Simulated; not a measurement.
**MoCO (singlet): PBE, r2SCAN, PBE0, B3LYP, RKS PBE0, RPA-PBE over displaced geometries, def2-SVP**

How well do these functionals follow the top wave-function level for MoCO (singlet) over displaced geometries?

Computed with an electronic-structure code, Gaussian basis. Level: def2-SVP, all electrons in the functionals, frozen cores in the correlation of double hybrids and RPA.

Plan: PBE, r2SCAN, PBE0, B3LYP, RKS PBE0, RPA-PBE, at charge 0, singlet; displaced geometry v1; displaced geometry v2 (not every functional at every point).

16 further runs of the same task are left out: 11 that didn't finish, 5 set aside as unsound or not needed. Runs told in other sessions of the task aren't counted.

## 1. The geometry

The geometry is a PBE0/def2-TZVP stationary point (not a proven minimum). No spin-orbit coupling is included. Elements past krypton take def2 core potentials.

3 atoms, charge 0, spin multiplicity 1.

Atoms are counted from 1 here; the program's logs count them from 0.

Bond lengths: Mo1–C2 1.845 Å, C2–O3 1.176 Å. Angles: Mo1–C2–O3 180.0°.

No dispersion term is added. B3LYP takes the VWN-RPA correlation.

The geometry shown and the zero of energy belong to the point charge 0, singlet. The yardstick, UCCSD(T), and other wave-function levels (R restricted, U unrestricted, valence and pair active spaces) come from earlier runs.

## 2. PBE, charge 0, singlet

The input, in.yaml:

```yaml
crystal:
  periodic: [false, false, false]
  atoms:
    - {symbol: Mo, position_ang: [0.000000, 0.000000, -1.622300]}
    - {symbol: C, position_ang: [0.000000, 0.000000, 0.223000]}
    - {symbol: O, position_ang: [0.000000, 0.000000, 1.399300]}
basis:
  gaussian: {orbitals: def2-SVP}
magnetization: {spin_polarized: true, initial_magnetization: 0}
hamiltonian: {xc: {name: PBE}}
output: {orbitals: {seedname: orbitals}}
```

Command:

```sh
dft run in.yaml --threads 1 --pin off --events-out ev --progress --plain --max-ram 2393MiB
```

Output:

```text
Functional definition: PBE
  name "PBE"
  cite "Perdew, Burke & Ernzerhof, Phys. Rev. Lett. 77, 3865 (1996) doi:10.1103/PhysRevLett.77.3865"
  parent pbe
  parameter kappa = 0.804
  parameter beta = 0.06672455060314922
  exchange = pbe_x(kappa = kappa, mu = beta*pi^2/3)
  correlation = pbe_c(beta = beta)
604 factors; their error is unknown
mean field evaluation 1: about -4922.3323 eV, gradient 4.0e1 eV
mean field evaluation 2: about -4632.7855 eV, gradient 2.0e2 eV
mean field evaluation 4: about -4905.0044 eV, gradient 6.6e1 eV
mean field evaluation 8: about -4930.0237 eV, gradient 5.5e-2 eV
mean field evaluation 16: about -4930.1234 eV, gradient 6.6e-1 eV
mean field evaluation 32: about -4931.0683 eV, gradient 1.9e-5 eV
mean field evaluation 64: about -4930.0610 eV, gradient 4.0e-1 eV
mean field evaluation 96: about -4930.2907 eV, gradient 8.6e-6 eV
mean field evaluation 128: about -4930.8754 eV, gradient 2.4e-4 eV
mean field evaluation 160: about -4930.9036 eV, gradient 7.2e-1 eV
mean field evaluation 192: about -4931.0520 eV, gradient 1.1e0 eV
mean field evaluation 224: about -4930.9494 eV, gradient 9.8e-1 eV
mean field evaluation 256: about -4930.4883 eV, gradient 1.8e0 eV
mean field evaluation 288: about -4927.5798 eV, gradient 1.4e1 eV
mean field evaluation 320: about -4930.3528 eV, gradient 3.3e0 eV
mean field evaluation 352: about -4930.9952 eV, gradient 8.7e-1 eV
mean field -4931.06825542 eV, -181.2134159887 hartree, gradient 8.8e-6 eV, S^2 1.620374; 24 other end points of the search recorded, 0 dependent functions left out
reference -4931.06829274 eV, -181.2134173601 hartree; 14, 14 occupied and 45, 45 virtual orbitals, 604 factors
Total energy: -4931.06829274 eV, -181.2134173601 hartree
```

Run time: 77 s. Hardware: 1 thread of Arm Neoverse N1, shared host.

From the report: ⟨S²⟩ of the determinant 1.620 (pure singlet: 0.00). The determinant of PBE (⟨S²⟩ 1.62) is far from a pure spin state, so its energy mixes those of several spin states; that is harmless only where they are near-degenerate.

## 3. PBE, displaced geometry v2

The input, in.yaml:

```yaml
crystal:
  periodic: [false, false, false]
  atoms:
    - {symbol: Mo, position_ang: [0.084376, 0.005225, -1.627302]}
    - {symbol: C, position_ang: [-0.080498, 0.013599, 0.229591]}
    - {symbol: O, position_ang: [-0.003878, -0.018825, 1.397711]}
basis:
  gaussian: {orbitals: def2-SVP}
magnetization: {spin_polarized: true, initial_magnetization: 0}
hamiltonian: {xc: {name: PBE}}
output: {orbitals: {seedname: orbitals}}
```

The command is unchanged.

Output (excerpt; [...] marks lines left out):

```text
Functional definition: PBE
  name "PBE"
  cite "Perdew, Burke & Ernzerhof, Phys. Rev. Lett. 77, 3865 (1996) doi:10.1103/PhysRevLett.77.3865"
  parent pbe
[...]
604 factors; their error is unknown
[...]
mean field -4931.03594542 eV, -181.2122286179 hartree, gradient 5.9e-6 eV, S^2 1.646697; 27 other end points of the search recorded, 0 dependent functions left out
reference -4931.03598283 eV, -181.2122299927 hartree; 14, 14 occupied and 45, 45 virtual orbitals, 604 factors
Total energy: -4931.03598283 eV, -181.2122299927 hartree
```

Run time: 8.2 min. Hardware: 1 thread of Arm Neoverse N1, shared host.

From the report: ⟨S²⟩ of the determinant 1.647 (pure singlet: 0.00). The determinant of PBE (⟨S²⟩ 1.65) is far from a pure spin state, so its energy mixes those of several spin states; that is harmless only where they are near-degenerate.

From charge 0, singlet: +0.032 eV.

## 4. r2SCAN, charge 0, singlet

The input, in.yaml:

```yaml
crystal:
  periodic: [false, false, false]
  atoms:
    - {symbol: Mo, position_ang: [0.000000, 0.000000, -1.622300]}
    - {symbol: C, position_ang: [0.000000, 0.000000, 0.223000]}
    - {symbol: O, position_ang: [0.000000, 0.000000, 1.399300]}
basis:
  gaussian: {orbitals: def2-SVP}
magnetization: {spin_polarized: true, initial_magnetization: 0}
hamiltonian: {xc: {name: r2SCAN}}
output: {forces: true}
```

Launched as before.

Output (excerpt; [...] marks lines left out):

```text
Functional definition: r2SCAN
  name "r2SCAN"
  cite "Furness, Kaplan, Ning, Perdew & Sun, J. Phys. Chem. Lett. 11, 8208 (2020) doi:10.1021/acs.jpclett.0c02405"
  cite "Furness, Kaplan, Ning, Perdew & Sun, J. Phys. Chem. Lett. 11, 9248 (2020) doi:10.1021/acs.jpclett.0c03077"
  parent r2scan
[...]
604 factors; their error is unknown
[...]
mean field -4932.85048520 eV, -181.2789117248 hartree, gradient 2.2e-6 eV, S^2 1.716255; 13 other end points of the search recorded, 0 dependent functions left out
[...]
reference -4932.85050684 eV, -181.2789125201 hartree; 14, 14 occupied and 45, 45 virtual orbitals, 604 factors
WARN: the results are in doubt because the forces break the atoms' symmetry
Total energy: -4932.85050684 eV, -181.2789125201 hartree
Atom 0 at     0.000000     0.000000    -1.622300 Å, force    -0.004594     0.004584    -0.643790 eV/Å
Atom 1 at     0.000000     0.000000     0.223000 Å, force     0.011818    -0.011756     0.502605 eV/Å
Atom 2 at     0.000000     0.000000     1.399300 Å, force    -0.007224     0.007172     0.141184 eV/Å
Dipole moment:     0.000164    -0.000157    -0.892102 e Å
In doubt: the forces break the atoms' symmetry
```

It took 2 min on 1 thread of Arm Neoverse N1, shared host.

From the report: ⟨S²⟩ of the determinant 1.716 (pure singlet: 0.00). The determinant of r2SCAN (⟨S²⟩ 1.72) is far from a pure spin state, so its energy mixes those of several spin states; that is harmless only where they are near-degenerate. Mind the lines of doubt at the end of the log.

## 5. r2SCAN, displaced geometry v1

The input, in.yaml:

```yaml
crystal:
  periodic: [false, false, false]
  atoms:
    - {symbol: Mo, position_ang: [-0.015433, -0.009008, -1.600660]}
    - {symbol: C, position_ang: [-0.016266, -0.025151, 0.233487]}
    - {symbol: O, position_ang: [0.031698, 0.034159, 1.367173]}
basis:
  gaussian: {orbitals: def2-SVP}
magnetization: {spin_polarized: true, initial_magnetization: 0}
hamiltonian: {xc: {name: r2SCAN}}
```

Launched as before.

Output (excerpt; [...] marks lines left out):

```text
Functional definition: r2SCAN
  name "r2SCAN"
  cite "Furness, Kaplan, Ning, Perdew & Sun, J. Phys. Chem. Lett. 11, 8208 (2020) doi:10.1021/acs.jpclett.0c02405"
  cite "Furness, Kaplan, Ning, Perdew & Sun, J. Phys. Chem. Lett. 11, 9248 (2020) doi:10.1021/acs.jpclett.0c03077"
  parent r2scan
[...]
604 factors; their error is unknown
[...]
mean field -4932.74138934 eV, -181.2749025261 hartree, gradient 3.7e-6 eV, S^2 1.718040; 9 other end points of the search recorded, 0 dependent functions left out
reference -4932.74141122 eV, -181.2749033303 hartree; 14, 14 occupied and 45, 45 virtual orbitals, 604 factors
Total energy: -4932.74141122 eV, -181.2749033303 hartree
```

Run time: 7.4 min. Hardware: 1 thread of Arm Neoverse N1, shared host.

From the report: ⟨S²⟩ of the determinant 1.718 (pure singlet: 0.00). The determinant of r2SCAN (⟨S²⟩ 1.72) is far from a pure spin state, so its energy mixes those of several spin states; that is harmless only where they are near-degenerate.

From charge 0, singlet: +0.109 eV.

## 6. r2SCAN, displaced geometry v2

The input, in.yaml:

```yaml
crystal:
  periodic: [false, false, false]
  atoms:
    - {symbol: Mo, position_ang: [0.084376, 0.005225, -1.627302]}
    - {symbol: C, position_ang: [-0.080498, 0.013599, 0.229591]}
    - {symbol: O, position_ang: [-0.003878, -0.018825, 1.397711]}
basis:
  gaussian: {orbitals: def2-SVP}
magnetization: {spin_polarized: true, initial_magnetization: 0}
hamiltonian: {xc: {name: r2SCAN}}
```

Launched as before.

Output (excerpt; [...] marks lines left out):

```text
Functional definition: r2SCAN
  name "r2SCAN"
  cite "Furness, Kaplan, Ning, Perdew & Sun, J. Phys. Chem. Lett. 11, 8208 (2020) doi:10.1021/acs.jpclett.0c02405"
  cite "Furness, Kaplan, Ning, Perdew & Sun, J. Phys. Chem. Lett. 11, 9248 (2020) doi:10.1021/acs.jpclett.0c03077"
  parent r2scan
[...]
604 factors; their error is unknown
[...]
mean field -4932.82516261 eV, -181.2779811371 hartree, gradient 8.0e-6 eV, S^2 1.737829; 15 other end points of the search recorded, 0 dependent functions left out
reference -4932.82518440 eV, -181.2779819375 hartree; 14, 14 occupied and 45, 45 virtual orbitals, 604 factors
Total energy: -4932.82518440 eV, -181.2779819375 hartree
```

Run time: 13 min. Hardware: 1 thread of Arm Neoverse N1, shared host.

From the report: ⟨S²⟩ of the determinant 1.738 (pure singlet: 0.00). The determinant of r2SCAN (⟨S²⟩ 1.74) is far from a pure spin state, so its energy mixes those of several spin states; that is harmless only where they are near-degenerate.

From charge 0, singlet: +0.025 eV.

## 7. PBE0, charge 0, singlet

The input, in.yaml:

```yaml
crystal:
  periodic: [false, false, false]
  atoms:
    - {symbol: Mo, position_ang: [0.000000, 0.000000, -1.622300]}
    - {symbol: C, position_ang: [0.000000, 0.000000, 0.223000]}
    - {symbol: O, position_ang: [0.000000, 0.000000, 1.399300]}
basis:
  gaussian: {orbitals: def2-SVP}
magnetization: {spin_polarized: true, initial_magnetization: 0}
hamiltonian: {xc: {name: PBE0}}
output: {forces: true, orbitals: {seedname: orbitals}}
```

Same command.

Output (excerpt; [...] marks lines left out):

```text
Functional definition: PBE0
  name "PBE0"
  cite "Adamo & Barone, J. Chem. Phys. 110, 6158 (1999) doi:10.1063/1.478522"
  cite "Perdew, Burke & Ernzerhof, Phys. Rev. Lett. 77, 3865 (1996) doi:10.1103/PhysRevLett.77.3865"
  parent pbe
[...]
599 factors; integrals over basis functions are off by at most 1.2e-3 eV
[...]
mean field -4929.67936501 eV, -181.1623752072 hartree, gradient 1.1e-7 eV, S^2 1.620914; 19 other end points of the search recorded, 0 dependent functions left out
[...]
reference -4929.67939338 eV, -181.1623762501 hartree; 14, 14 occupied and 45, 45 virtual orbitals, 599 factors
WARN: the results are in doubt because the forces break the atoms' symmetry
Total energy: -4929.67939338 eV, -181.1623762501 hartree
Atom 0 at     0.000000     0.000000    -1.622300 Å, force     0.001561     0.000826    -0.576276 eV/Å
Atom 1 at     0.000000     0.000000     0.223000 Å, force    -0.004011    -0.002119     1.359275 eV/Å
Atom 2 at     0.000000     0.000000     1.399300 Å, force     0.002450     0.001292    -0.782999 eV/Å
Dipole moment:    -0.001206    -0.000640    -0.914427 e Å
In doubt: the forces break the atoms' symmetry
```

Wall time 63 s (1 thread of Arm Neoverse N1, shared host).

From the report: ⟨S²⟩ of the determinant 1.621 (pure singlet: 0.00). The determinant of PBE0 (⟨S²⟩ 1.62) is far from a pure spin state, so its energy mixes those of several spin states; that is harmless only where they are near-degenerate. The program marks this result as in doubt; its last lines say why.

## 8. PBE0, displaced geometry v1

The input, in.yaml:

```yaml
crystal:
  periodic: [false, false, false]
  atoms:
    - {symbol: Mo, position_ang: [-0.015433, -0.009008, -1.600660]}
    - {symbol: C, position_ang: [-0.016266, -0.025151, 0.233487]}
    - {symbol: O, position_ang: [0.031698, 0.034159, 1.367173]}
basis:
  gaussian: {orbitals: def2-SVP}
magnetization: {spin_polarized: true, initial_magnetization: 0}
hamiltonian: {xc: {name: PBE0}}
output: {orbitals: {seedname: orbitals}}
```

Same command.

Output (excerpt; [...] marks lines left out):

```text
Functional definition: PBE0
  name "PBE0"
  cite "Adamo & Barone, J. Chem. Phys. 110, 6158 (1999) doi:10.1063/1.478522"
  cite "Perdew, Burke & Ernzerhof, Phys. Rev. Lett. 77, 3865 (1996) doi:10.1103/PhysRevLett.77.3865"
  parent pbe
[...]
601 factors; integrals over basis functions are off by at most 1.1e-3 eV
[...]
mean field -4929.60742178 eV, -181.1597313427 hartree, gradient 8.5e-6 eV, S^2 1.628211; 12 other end points of the search recorded, 0 dependent functions left out
reference -4929.60745023 eV, -181.1597323880 hartree; 14, 14 occupied and 45, 45 virtual orbitals, 601 factors
Total energy: -4929.60745023 eV, -181.1597323880 hartree
```

It took 4.9 min on 1 thread of Arm Neoverse N1, shared host.

From the report: ⟨S²⟩ of the determinant 1.628 (pure singlet: 0.00). The determinant of PBE0 (⟨S²⟩ 1.63) is far from a pure spin state, so its energy mixes those of several spin states; that is harmless only where they are near-degenerate.

From charge 0, singlet: +0.072 eV.

(Part 1 of 2 ends here.)
